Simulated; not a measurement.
**K4HgAs2: one candidate structure**

Aim: relax K4HgAs2 from this start, structure reported for this formula (R-3m, No. 166), and see where it ends.

Method: DFT PBE, scalar-relativistic, plane waves, PAW.

## (1) The system as given

The structure is trigonal, space group R-3m (No. 166). The conventional cell has a = 5.763 Å, b = 5.763 Å, c = 27.696 Å, α = 90.00°, β = 90.00°, γ = 120.00°. K (site symmetry 3m) has 3 As at 3.46 Å and 3 Hg at 3.65 Å and 3 K at 3.86 Å in its first shell of neighbours. K (site symmetry 3m) is surrounded by 4 As at 3.31 to 3.47 Å. Hg (site symmetry -3m) is surrounded by 2 As at 2.46 Å. As (site symmetry 3m) has 1 Hg at 2.46 Å and 7 K at 3.31 to 3.47 Å in its first shell of neighbours.

Structure file:

```cif
data_structure
_symmetry_space_group_name_H-M 'P 1'
_symmetry_Int_Tables_number 1
_cell_length_a 9.8133
_cell_length_b 9.8133
_cell_length_c 9.8133
_cell_angle_alpha 34.151
_cell_angle_beta 34.151
_cell_angle_gamma 34.151
_cell_volume 265.54
loop_
_atom_site_label
_atom_site_type_symbol
_atom_site_fract_x
_atom_site_fract_y
_atom_site_fract_z
_atom_site_occupancy
K1 K 0.38790 0.38790 0.38790 1
K2 K 0.61210 0.61210 0.61210 1
K3 K 0.20832 0.20832 0.20832 1
K4 K 0.79168 0.79168 0.79168 1
Hg1 Hg 0.00000 0.00000 0.00000 1
As1 As 0.08893 0.08893 0.08893 1
As2 As 0.91107 0.91107 0.91107 1
```

## (2) A first look at the start

Input file input.yaml:

```yaml
crystal:
  lattice:
    - [2.8814990469, 1.6636342504, 9.232]
    - [-2.8814990469, 1.6636342504, 9.232]
    - [0.0, -3.3272685008, 9.232]
  atoms:
    - { symbol: K, position: [0.3879, 0.3879, 0.3879] }
    - { symbol: K, position: [0.6121, 0.6121, 0.6121] }
    - { symbol: K, position: [0.20832, 0.20832, 0.20832] }
    - { symbol: K, position: [0.79168, 0.79168, 0.79168] }
    - { symbol: Hg, position: [0.0, 0.0, 0.0] }
    - { symbol: As, position: [0.08893, 0.08893, 0.08893] }
    - { symbol: As, position: [0.91107, 0.91107, 0.91107] }
basis:
  ecutwfc: 420
kpoints:
  mp_grid: { grid: [6, 6, 6] }
hamiltonian:
  xc: pbe
scf:
  occupations: { method: gaussian, width: 0.1 }
  lower_state_search: "off"
output:
  forces: true
  stress: true
  eigenvalues: true
```

On the command line:

```
dft run input.yaml --threads 1 --pin off --max-ram 2560MiB --backend cpu --events-out ev --progress --plain --runs-dir out
```

Output, cut to the lines that bear on the results:

```text
[...]
SCF converged after 8 iterations
Free energy (F): -29679.994013 eV
[...]
E sigma→0 (E₀):  -29679.994013 eV
Fermi energy:    4.932565 eV
[...]
--- Forces (eV/Å), atoms counted from 1 ---
  atom   1  K      0.00000000    -0.00000000     0.02948532
  atom   2  K     -0.00000000     0.00000000    -0.02948532
  atom   3  K      0.00000000    -0.00000000    -0.02097149
  atom   4  K     -0.00000000     0.00000000     0.02097149
  atom   5  Hg    -0.00000000    -0.00000000     0.00000000
  atom   6  As    -0.00000000    -0.00000000     0.44212377
  atom   7  As     0.00000000     0.00000000    -0.44212377
[...]
--- Stress (GPa, compression-positive) ---
        0.402206       0.000000      -0.000000
        0.000000       0.402206       0.000000
       -0.000000       0.000000       1.783662
  P = ⅓ Tr σ = 0.8627 GPa (8.627 kbar)
--- Band table (eV; the first three rows and the last of 32) ---
[...]
```

It took 42 s on 1 thread of Arm Neoverse V1, shared host; peak memory 0.65 GiB.

The probe gives pressure 0.9 GPa, largest force 0.44 eV/Å, gap on this mesh 0.79 eV. 

## (3) Rough relaxation on the coarse mesh

Changes to input.yaml since step 2:

```diff
@@ -26 +26,6 @@
   eigenvalues: true
+relax:
+  adjacent_minimum: "off"
+  f_tol: 0.04
+  max_steps: 70
+  cell: { stress_tol: 0.4 }
```

On the command line:

```
dft run input.yaml --threads 1 --pin off --max-ram 2560MiB --backend cpu --events-out ev --progress --plain --runs-dir out
```

Output:

```text
Warning: RAYON_NUM_THREADS=1 ignored (pool sized by the plan → 1); use --threads N
basis.fft_grid_basis auto: the FFT boxes are laid along the combinations [[1, 0, -1], [0, 1, -1], [0, 0, 1]] of the cell's own vectors, 5.763, 5.763 and 9.813 Å long. The dense box has 40×40×72 points. Along the cell's own vectors, as sized, it would have 72×72×72, 3.24 times as many. Of the 12 symmetry operations that the crystal satisfies within crystal.symmetry.tolerance (time reversal apart; of a slab, those that keep its plane) the dense box along the cell's own vectors carries 12, and the one as laid loses 8 of those. basis.fft_grid_basis: typed keeps the cell's own vectors: state it where this run's energies or levels are differenced outside the engine with another run's, or held beside a run that keeps those vectors.
Engine: dft, aarch64-unknown-linux-gnu
Pseudopotentials: kind: paw
Pseudopotential: K, paw, valence charge 9, recommended cutoff 420 eV (normal), K.paw
Pseudopotential: Hg, paw, valence charge 20, recommended cutoff 420 eV (normal), Hg.paw
Pseudopotential: As, paw, valence charge 15, recommended cutoff 420 eV (normal), As.paw
Functional definition: PBE
  parameter kappa = 0.804
  parameter beta = 0.06672455060314922
  exchange = pbe_x(kappa = kappa, mu = beta*pi^2/3)
  correlation = pbe_c(beta = beta)
Crystal: 7 atoms, lattice volume = 265.536 Å³
Basis set: ecut = 420 eV, 5227 PW (Γ), FFT grids on a1−a3, a2−a3, a3, exchange–correlation on 80×80×144 points (8 copies of the dense FFT grid, shifted against one another)
Bands: 52, of which v1, the nominal top of the filled ones, is band 43 counted from 1 (42 counted from 0)
Symmetry: 12 space group operations
Space group: R-3m (ITA 166), of the structure as read, at distance tolerance 6.4e-5 Å
k-points: 32 of 216
Non-local potential: K, projectors of the file, l = 0: 3, l = 1: 2, l = 2: 2
Non-local potential: Hg, projectors of the file, l = 0: 3, l = 1: 2, l = 2: 2, l = 3: 1
Non-local potential: As, projectors of the file, l = 0: 2, l = 1: 2, l = 2: 3, l = 3: 1
PAW form: soft (Blöchl's): semilocal exchange-correlation on the pseudo side does not see the compensation charge
PAW one-centre angular grid: K, 110 points (default); XC on 64 Gauss nodes
PAW one-centre angular grid: Hg, 590 points (default); XC on 64 Gauss nodes
PAW one-centre angular grid: As, 590 points (default); XC on 64 Gauss nodes
Initial density: superposition of atomic densities (neutral atoms: chi_scale 0, normalization atom), corrected by the library's trained network
Initial wavefunctions: pseudopotential atomic-orbital guess
Functional: x = pbe(κ = 0.804, μ = 0.2195149727645171), c = pbe(β = 0.06672455060314922)
SCF iter   1: F=—  HF=-29679.993047 eV  |F-HF|=—  |Δ(HF+E_count)|=         —  Δρ=1.10e-3  dr2=1.13e-2  ethr=1.77e-3  ⟨swp⟩=9.4  Hψ=6971  notcnv=0
preconditioner: auto → Resta (q_TF=auto, 2.261 Å⁻¹)  ε∞=2.6  [insulator: Δε(μ)=0.761 eV  Ē_g=12.607 eV  σ=0.100 eV  W_gap=1.00  n_scr=48 (ndim 8)  ℏωp=16.1 eV  f_vac=0.190  D(μ)=0.00/eV (n_scr^D=0)  ε∞_Penn≈2.6]
SCF iter   2: F=—  HF=-29679.993953 eV  |F-HF|=—  |Δ(HF+E_count)|=   9.06e-4  Δρ=5.90e-4  dr2=2.89e-3  ethr=1.31e-5  ⟨swp⟩=2.0  Hψ=2336  notcnv=0
SCF iter   3: F=—  HF=-29679.993717 eV  |F-HF|=—  |Δ(HF+E_count)|=   2.36e-4  Δρ=2.52e-4  dr2=3.48e-4  ethr=3.36e-6  ⟨swp⟩=2.0  Hψ=1846  notcnv=0
SCF iter   4: F=—  HF=-29679.993802 eV  |F-HF|=—  |Δ(HF+E_count)|=   8.52e-5  Δρ=1.12e-4  dr2=6.37e-5  ethr=4.04e-7  ⟨swp⟩=2.8  Hψ=2641  notcnv=0
SCF iter   5: F=—  HF=-29679.994004 eV  |F-HF|=—  |Δ(HF+E_count)|=   2.02e-4  Δρ=3.68e-5  dr2=7.59e-6  ethr=7.41e-8  ⟨swp⟩=2.5  Hψ=2685  notcnv=0
SCF iter   6: F=—  HF=-29679.994011 eV  |F-HF|=—  |Δ(HF+E_count)|=   6.68e-6  Δρ=1.41e-5  dr2=1.51e-6  ethr=8.83e-9  ⟨swp⟩=2.0  Hψ=2797  notcnv=0
SCF iter   7: F=—  HF=-29679.994013 eV  |F-HF|=—  |Δ(HF+E_count)|=   1.61e-6  Δρ=5.42e-6  dr2=2.07e-7  ethr=1.75e-9  ⟨swp⟩=2.0  Hψ=1965  notcnv=0
SCF iter   8: F=-29679.994013 eV  HF=-29679.994013 eV  |F-HF|=2.78e-9  |Δ(HF+E_count)|=   2.55e-7  Δρ=2.66e-6  dr2=6.45e-8  ethr=1.16e-10  ⟨swp⟩=10.9  Hψ=7010  notcnv=0
SCF 1 converged in 8 iterations: F = -29679.994013 eV  dr2 = 6.45e-8
relax step   1: F+E_penalty+E_count = -29679.99401296 eV  Δ(F+E_penalty+E_count) = +0.000e0 eV  max|allowed force component| = 4.421e-1 eV/Å  Δτ_max = 0.0000 Å  P = +0.863 GPa  Ω = 265.536 Å³  (8 SCF iters, dr2 threshold 1.00e-7 eV, accepted)
Crystal: 7 atoms, lattice volume = 270.904 Å³
Basis set: ecut = 420 eV, 5323 PW (Γ), FFT grids on a1−a3, a2−a3, a3, exchange–correlation on 80×80×144 points (8 copies of the dense FFT grid, shifted against one another)
Initial density: handed on by an earlier stage of this run
Initial wavefunctions: those handed on with the density
iter 1 solved again at ethr=1.94e-5 eV; its pass at ethr=3.10e-3 eV (dr2=1.67e-2 eV) is discarded
SCF iter   1: F=—  HF=-29680.032499 eV  |F-HF|=—  |Δ(HF+E_count)|=         —  Δρ=2.20e-3  dr2=1.71e-2  ethr=1.94e-5  ⟨swp⟩=1.7  Hψ=7931  notcnv=0
preconditioner: auto → Resta (q_TF=auto, 2.253 Å⁻¹)  ε∞=2.6  [insulator: Δε(μ)=0.731 eV  Ē_g=12.560 eV  σ=0.100 eV  W_gap=1.00  n_scr=48 (ndim 8)  ℏωp=16.0 eV  f_vac=0.191  D(μ)=0.00/eV (n_scr^D=0)  ε∞_Penn≈2.6]
SCF iter   2: F=—  HF=-29680.027718 eV  |F-HF|=—  |Δ(HF+E_count)|=   4.78e-3  Δρ=8.43e-4  dr2=1.87e-3  ethr=1.94e-5  ⟨swp⟩=2.0  Hψ=2464  notcnv=0
SCF iter   3: F=—  HF=-29680.027412 eV  |F-HF|=—  |Δ(HF+E_count)|=   3.06e-4  Δρ=3.36e-4  dr2=2.52e-4  ethr=2.17e-6  ⟨swp⟩=2.1  Hψ=2453  notcnv=0
SCF iter   4: F=—  HF=-29680.027611 eV  |F-HF|=—  |Δ(HF+E_count)|=   1.99e-4  Δρ=1.01e-4  dr2=3.19e-5  ethr=2.92e-7  ⟨swp⟩=2.0  Hψ=2155  notcnv=0
SCF iter   5: F=—  HF=-29680.027626 eV  |F-HF|=—  |Δ(HF+E_count)|=   1.57e-5  Δρ=2.59e-5  dr2=4.15e-6  ethr=3.71e-8  ⟨swp⟩=2.0  Hψ=2912  notcnv=0
SCF iter   6: F=—  HF=-29680.027630 eV  |F-HF|=—  |Δ(HF+E_count)|=   3.48e-6  Δρ=1.16e-5  dr2=8.40e-7  ethr=8.14e-10  ⟨swp⟩=8.5  Hψ=7619  notcnv=0
SCF iter   7: F=-29680.027631 eV  HF=-29680.027631 eV  |F-HF|=9.03e-8  |Δ(HF+E_count)|=   1.36e-6  Δρ=4.91e-6  dr2=1.42e-7  ethr=8.14e-10  ⟨swp⟩=6.0  Hψ=5580  notcnv=0
SCF 2 converged in 7 iterations: F = -29680.027631 eV  dr2 = 1.42e-7
relax step   2: F+E_penalty+E_count = -29680.02763117 eV  Δ(F+E_penalty+E_count) = -3.362e-2 eV  max|allowed force component| = 1.108e-1 eV/Å  Δτ_max = 0.0383 Å  P = +0.151 GPa  Ω = 270.904 Å³  energy of the carried Pulay correction = -3.141e-4 eV  (7 SCF iters, dr2 threshold 7.00e-7 eV, accepted)
Crystal: 7 atoms, lattice volume = 273.348 Å³
Basis set: ecut = 420 eV, 5377 PW (Γ), FFT grids on a1−a3, a2−a3, a3, exchange–correlation on 80×80×144 points (8 copies of the dense FFT grid, shifted against one another)
iter 1 solved again at ethr=2.28e-6 eV; its pass at ethr=3.10e-3 eV (dr2=1.96e-3 eV) is discarded
SCF iter   1: F=—  HF=-29680.031707 eV  |F-HF|=—  |Δ(HF+E_count)|=         —  Δρ=8.38e-4  dr2=2.28e-3  ethr=2.28e-6  ⟨swp⟩=2.0  Hψ=7351  notcnv=0
preconditioner: auto → Resta (q_TF=auto, 2.250 Å⁻¹)  ε∞=2.6  [insulator: Δε(μ)=0.715 eV  Ē_g=12.536 eV  σ=0.100 eV  W_gap=1.00  n_scr=48 (ndim 8)  ℏωp=15.9 eV  f_vac=0.192  D(μ)=0.00/eV (n_scr^D=0)  ε∞_Penn≈2.6]
SCF iter   2: F=—  HF=-29680.031069 eV  |F-HF|=—  |Δ(HF+E_count)|=   6.38e-4  Δρ=3.33e-4  dr2=2.64e-4  ethr=2.28e-6  ⟨swp⟩=2.0  Hψ=2464  notcnv=0
SCF iter   3: F=—  HF=-29680.031194 eV  |F-HF|=—  |Δ(HF+E_count)|=   1.25e-4  Δρ=1.26e-4  dr2=3.26e-5  ethr=3.07e-7  ⟨swp⟩=2.0  Hψ=2464  notcnv=0
SCF iter   4: F=—  HF=-29680.031195 eV  |F-HF|=—  |Δ(HF+E_count)|=   7.45e-7  Δρ=3.71e-5  dr2=5.66e-6  ethr=3.79e-8  ⟨swp⟩=2.0  Hψ=2912  notcnv=0
SCF iter   5: F=—  HF=-29680.031196 eV  |F-HF|=—  |Δ(HF+E_count)|=   1.32e-6  Δρ=1.19e-5  dr2=7.11e-7  ethr=6.58e-9  ⟨swp⟩=2.0  Hψ=2912  notcnv=0
SCF iter   6: F=-29680.031197 eV  HF=-29680.031197 eV  |F-HF|=1.21e-7  |Δ(HF+E_count)|=   9.14e-7  Δρ=4.31e-6  dr2=1.05e-7  ethr=8.14e-10  ⟨swp⟩=6.8  Hψ=6446  notcnv=0
SCF 3 converged in 6 iterations: F = -29680.031197 eV  dr2 = 1.05e-7
relax step   3: F+E_penalty+E_count = -29680.03119710 eV  Δ(F+E_penalty+E_count) = -3.566e-3 eV  max|allowed force component| = 2.624e-2 eV/Å  Δτ_max = 0.0161 Å  P = +0.069 GPa  Ω = 273.348 Å³  energy of the carried Pulay correction = -4.551e-4 eV  (6 SCF iters, dr2 threshold 7.00e-7 eV, accepted)
Initial wavefunctions: pseudopotential atomic-orbital guess (no wavefunctions were taken with the density)
iter 1 solved again at ethr=2.05e-6 eV; its pass at ethr=3.10e-3 eV (dr2=1.76e-3 eV) is discarded
SCF iter   1: F=—  HF=-29680.029167 eV  |F-HF|=—  |Δ(HF+E_count)|=         —  Δρ=1.08e-4  dr2=2.44e-6  ethr=2.05e-6  ⟨swp⟩=3.0  Hψ=9968  notcnv=0
eigensolver tolerance schedule: the retry pair's looser diagonalisation over-reported the residual by 721.04 of it (diagonalisation noise at 0.91 of the residual, at the tolerance the schedule requests for it); recorded, not acted on — ethr = c·dr2/N_el stays at c = 1.0e-1
preconditioner: auto → Resta (q_TF=auto, 2.250 Å⁻¹)  ε∞=2.6  [insulator: Δε(μ)=0.709 eV  Ē_g=12.533 eV  σ=0.100 eV  W_gap=1.00  n_scr=48 (ndim 8)  ℏωp=15.9 eV  f_vac=0.192  D(μ)=0.00/eV (n_scr^D=0)  ε∞_Penn≈2.6]
SCF iter   2: F=—  HF=-29680.031092 eV  |F-HF|=—  |Δ(HF+E_count)|=   1.92e-3  Δρ=5.47e-5  dr2=5.50e-7  ethr=2.84e-9  ⟨swp⟩=3.0  Hψ=3139  notcnv=0
SCF iter   3: F=—  HF=-29680.031529 eV  |F-HF|=—  |Δ(HF+E_count)|=   4.37e-4  Δρ=2.64e-5  dr2=2.60e-7  ethr=6.40e-10  ⟨swp⟩=2.2  Hψ=2472  notcnv=0
SCF iter   4: F=—  HF=-29680.031653 eV  |F-HF|=—  |Δ(HF+E_count)|=   1.24e-4  Δρ=3.62e-6  dr2=5.23e-8  ethr=3.02e-10  ⟨swp⟩=2.0  Hψ=2464  notcnv=0
SCF iter   5: F=—  HF=-29680.031655 eV  |F-HF|=—  |Δ(HF+E_count)|=   1.66e-6  Δρ=1.04e-6  dr2=8.54e-9  ethr=6.08e-11  ⟨swp⟩=2.0  Hψ=2912  notcnv=0
SCF iter   6: F=-29680.031655 eV  HF=-29680.031655 eV  |F-HF|=1.34e-9  |Δ(HF+E_count)|=   5.11e-8  Δρ=5.96e-7  dr2=3.75e-9  ethr=5.21e-12  ⟨swp⟩=7.3  Hψ=5954  notcnv=0
SCF 4 converged in 6 iterations: F = -29680.031655 eV  dr2 = 3.75e-9
relax step   4: F+E_penalty+E_count = -29680.03165476 eV  Δ(F+E_penalty+E_count) = -4.577e-4 eV  max|allowed force component| = 2.630e-2 eV/Å  Δτ_max = 0.0000 Å  P = +0.069 GPa  Ω = 273.348 Å³  stress off target by 9.87e-2 GPa  SCF on the basis re-selected at this cell (its energy is not comparable with the rows above)  (6 SCF iters)
basis re-selected at this cell: Δ(F+E_penalty+E_count) = -4.577e-4 eV, ΔP = -0.000 GPa vs the last step (what re-selecting the basis moved, of the pressure what is left beyond the Pulay correction that the steps carried, after the strain that the cell walked since its last selection, with what the two solves' SCF thresholds leave and, on support functions, any second-order correction that the steps lacked; it is no measure of the basis error at this ecutwfc). This SCF's stress stands 9.87e-2 GPa from its target on what of the cell is left free (relax.cell.stress_tol is 4.00e-1 GPa) and its largest allowed force component is 2.63e-2 eV/Å (relax.f_tol is 4.00e-2 eV/Å): within both
SCF converged after 6 iterations
Free energy (F): -29680.031655 eV
Harris-Foulkes:  -29680.031655 eV  (|F-HF|=1.34e-9)
Internal energy: -29680.031655 eV  (E = F + TS)
E sigma→0 (E₀):  -29680.031655 eV
Fermi energy:    4.652021 eV
--- Per-component energies (eV) ---
  E_band       = -1621.192599
  E_kinetic    = 1824.770369
  E_local      = -11892.855098  (includes V_loc(G=0)·N_el)
  E_nonlocal   = -1219.375028
  E_hartree    = 5419.424670
  E_xc         = -919.199249
  E_vxc        = -1079.858976  (∫ρ·V_xc dr)
  E_paw        = -16741.765409  (= ΣΔE_a)
  E_vpaw       = -92.726740  (= ΣTr[D̂ρ^β])
  E_aug_tail   = 0.000919  (compensation charges beyond the density's cutoff)
  E_ewald      = -6151.032829
  E_smearing   = -0.000000  (= −TS)
  E_closure    = 0.000000  (closes the sum)
  Σ components = -29680.031655   (vs F -29680.031655, Δ=0.00e0)
--- Forces (eV/Å), atoms counted from 1 ---
  atom   1  K      0.00000000     0.00000000     0.00130538
  atom   2  K     -0.00000000    -0.00000000    -0.00130538
  atom   3  K      0.00000000     0.00000000     0.00569524
  atom   4  K     -0.00000000    -0.00000000    -0.00569524
  atom   5  Hg     0.00000000    -0.00000000     0.00000000
  atom   6  As    -0.00000000     0.00000000    -0.02630151
  atom   7  As     0.00000000    -0.00000000     0.02630151
  max |Σ_I F_I| component: 3.47e-18 eV/Å
--- Stress (GPa, compression-positive) ---
        0.098657       0.000000       0.000000
        0.000000       0.098657       0.000000
        0.000000       0.000000       0.009544
  P = ⅓ Tr σ = 0.0690 GPa (0.690 kbar)
--- Band table (eV; the first three rows and the last of 32) ---
  k-point 0: bands = ["-110.5594", "-59.0310", "-58.9673", "-58.9673", "-29.7101", "-29.7082", "-29.6722", "-29.6722", "-29.6721", "-29.6721", "-29.5921", "-29.5921", "-29.5921", "-29.5921", "-26.3728", "-26.3700", "-26.2439", "-26.2302", "-9.9660", "-9.9416", "-9.8730", "-9.8730", "-9.8544", "-9.8544", "-9.7912", "-9.7501", "-9.7501", "-9.7434", "-9.6948", "-9.6948", "-5.5340", "-4.6404", "-2.4649", "-2.4649", "-2.3194", "-2.3194", "-2.2603", "0.2835", "3.2409", "3.6419", "3.6419", "4.2148", "4.2148", "4.9903", "7.1611", "7.2320", "7.2320", "7.4747", "8.0367", "8.5584", "8.5584", "9.1392"]
  k-point 1: bands = ["-110.5594", "-59.0310", "-58.9673", "-58.9673", "-29.7101", "-29.7082", "-29.6722", "-29.6722", "-29.6721", "-29.6721", "-29.5921", "-29.5921", "-29.5921", "-29.5921", "-26.3723", "-26.3699", "-26.2433", "-26.2312", "-9.9667", "-9.9472", "-9.8761", "-9.8759", "-9.8685", "-9.8603", "-9.7830", "-9.7686", "-9.7469", "-9.7200", "-9.6970", "-9.6912", "-5.5137", "-4.6277", "-2.4675", "-2.4641", "-2.3205", "-2.3171", "-2.2415", "0.3230", "3.2251", "3.3620", "3.6624", "4.0585", "4.2187", "5.4514", "6.5115", "7.1825", "7.5472", "7.8050", "7.9943", "8.5344", "8.6422", "8.8521"]
  k-point 2: bands = ["-110.5594", "-59.0310", "-58.9673", "-58.9673", "-29.7101", "-29.7082", "-29.6722", "-29.6722", "-29.6721", "-29.6721", "-29.5922", "-29.5922", "-29.5921", "-29.5921", "-26.3713", "-26.3698", "-26.2416", "-26.2337", "-9.9707", "-9.9565", "-9.8888", "-9.8844", "-9.8807", "-9.8719", "-9.7898", "-9.7620", "-9.7413", "-9.7131", "-9.6868", "-9.6844", "-5.4740", "-4.6023", "-2.4728", "-2.4625", "-2.3228", "-2.3123", "-2.2025", "0.4067", "2.9660", "3.2839", "3.7040", "3.7965", "4.2261", "5.9009", "6.1541", "7.0773", "7.4312", "7.5542", "8.1581", "8.7911", "8.7998", "9.0122"]
  k-point 31: bands = ["-110.5594", "-59.0310", "-58.9673", "-58.9673", "-29.7102", "-29.7082", "-29.6722", "-29.6722", "-29.6721", "-29.6721", "-29.5921", "-29.5921", "-29.5921", "-29.5921", "-26.3726", "-26.3702", "-26.2439", "-26.2302", "-9.9677", "-9.9389", "-9.8676", "-9.8676", "-9.8609", "-9.8609", "-9.7885", "-9.7480", "-9.7480", "-9.7477", "-9.6958", "-9.6958", "-5.4935", "-4.7086", "-2.4651", "-2.4651", "-2.3194", "-2.3194", "-2.2207", "0.3483", "2.8512", "3.6691", "3.6691", "4.1811", "4.1811", "6.1044", "6.2785", "7.2318", "7.2318", "7.3154", "8.1009", "8.5275", "8.5275", "9.3767"]
--- Relaxed structure (3 steps of the walk, 3 accepted, 1 SCFs on fresh bases) ---
  F+E_penalty+E_count = -29680.03165476 eV   max|allowed force component| = 2.630e-2 eV/Å   (the final SCF, on the basis selected at the relaxed cell)
  cell:  # Å, volume = 273.3485 Å³
    - [2.899055176129647, 1.6737702863340291, 9.38886393391085]
    - [-2.899055176129647, 1.6737702863340291, 9.38886393391085]
    - [2.7314027585341335e-33, -3.3475405726680596, 9.38886393391085]
  atoms:
    - { symbol: K, position: [0.3898661826974957, 0.3898661826974957, 0.3898661826974957] }
    - { symbol: K, position: [0.6101338173025046, 0.6101338173025046, 0.6101338173025047] }
    - { symbol: K, position: [0.20751094467454764, 0.20751094467454764, 0.20751094467454764] }
    - { symbol: K, position: [0.7924890553254527, 0.7924890553254527, 0.7924890553254527] }
    - { symbol: Hg, position: [1.78955545512202e-20, 1.7895554551214052e-20, 1.789555455121691e-20] }
    - { symbol: As, position: [0.08951143634238977, 0.08951143634238977, 0.08951143634238977] }
    - { symbol: As, position: [0.9104885636576104, 0.9104885636576104, 0.9104885636576104] }
```

Run time: 2.6 min. Hardware: 1 thread of Arm Neoverse V1, shared host; peak memory 0.68 GiB.

The steps of the relaxation:

```
step  E - E(step 1) (eV/cell)  largest force component (eV/Å)  pressure (GPa)  volume (Å³)
   1                   0.0000                          0.4421            0.86       265.54
   2                  -0.0336                          0.1108            0.15       270.90
   3                  -0.0372                          0.0262            0.07       273.35
   4                  -0.0376                          0.0263            0.07       273.35
```

Step 1 is the start. Step 4 repeats the geometry before it on a plane-wave basis chosen anew for that cell, so its energy need not be comparable with the rows above.

Lengths and angles in the start's conventional setting:

|  | before | after | change |
| --- | --- | --- | --- |
| a (Å) | 5.763 | 5.798 | +0.6 % |
| b (Å) | 5.763 | 5.798 | +0.6 % |
| c (Å) | 27.696 | 28.167 | +1.7 % |
| volume (Å³/atom) | 37.93 | 39.05 | +2.9 % |
| shortest distance (Å) | 2.463 | 2.521 | +2.4 % |
| space group (0.01 Å) | R-3m | R-3m | same |

The run keeps the 12 symmetry operations of the start, so it could not have lowered the symmetry.

(Part 1 of 2 ends here.)
